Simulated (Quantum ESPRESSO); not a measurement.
## Si under changes of volume

One of the cells (19.981 Å³/atom); the others are scaled copies at fixed shape and fractional positions:

```
Si
1.0
     0.00000    2.71356    2.71356
     2.71356    0.00000    2.71356
     2.71356    2.71356    0.00000
Si
2
Direct
  0.75000 0.75000 0.75000
  0.50000 0.50000 0.50000
```

| Quantity | Value |
| --- | --- |
| Program | Quantum ESPRESSO 7.5 |
| Functional | PBEsol |
| Potentials or basis | GBRV 1.5 PBEsol |
| Cutoff | 612 eV |
| Density cutoff | 4898 eV |
| k mesh | 10 × 10 × 10 |
| Occupations | fixed |
| Spin | no spin polarisation |

```tsv
volume (Å³/atom)	energy over the lowest point (meV/atom)	pressure (GPa)	gap on the mesh (eV)
18.782	?	?	?
19.182	11.50	4.5	0.40
19.581	3.12	2.3	0.44
19.981	0.00	0.3	0.47
20.381	1.63	-1.5	0.50
20.780	7.53	-3.2	0.54
21.180	17.27	-4.6	0.57
```

Problem. What does the run at 18.782 Å³/atom give?

Solution. Energy over the lowest point 25.72 meV/atom; pressure 7.0 GPa; gap on the mesh 0.36 eV.

Worked out: A Birch-Murnaghan fit of order 3 (a polynomial in V^(-2/3)) to the other rows has its minimum at 20.04 Å³/atom with B0 = V·E''(V) = 94 GPa and B' = 4.3. It gives 25.79 meV/atom at 18.782 Å³/atom, against the run's 25.72, and -dE/dV = 7.0 GPa, against 7.0. A straight line through the other rows of the gap, of slope 1.7 eV per unit of ln V, extrapolates to 0.37 eV, against the run's 0.36.


A mesh can miss the band edges.

Cost: 6 timed runs behind this (PBEsol single point; inputs of 2 atoms) needed 7.7 to 9 s of wall time each (median 7.8 s), on one thread of Arm Neoverse V2. Launch command: `OMP_NUM_THREADS=1 pw.x -in pw.in > pw.out`. The hosts were shared with other jobs.
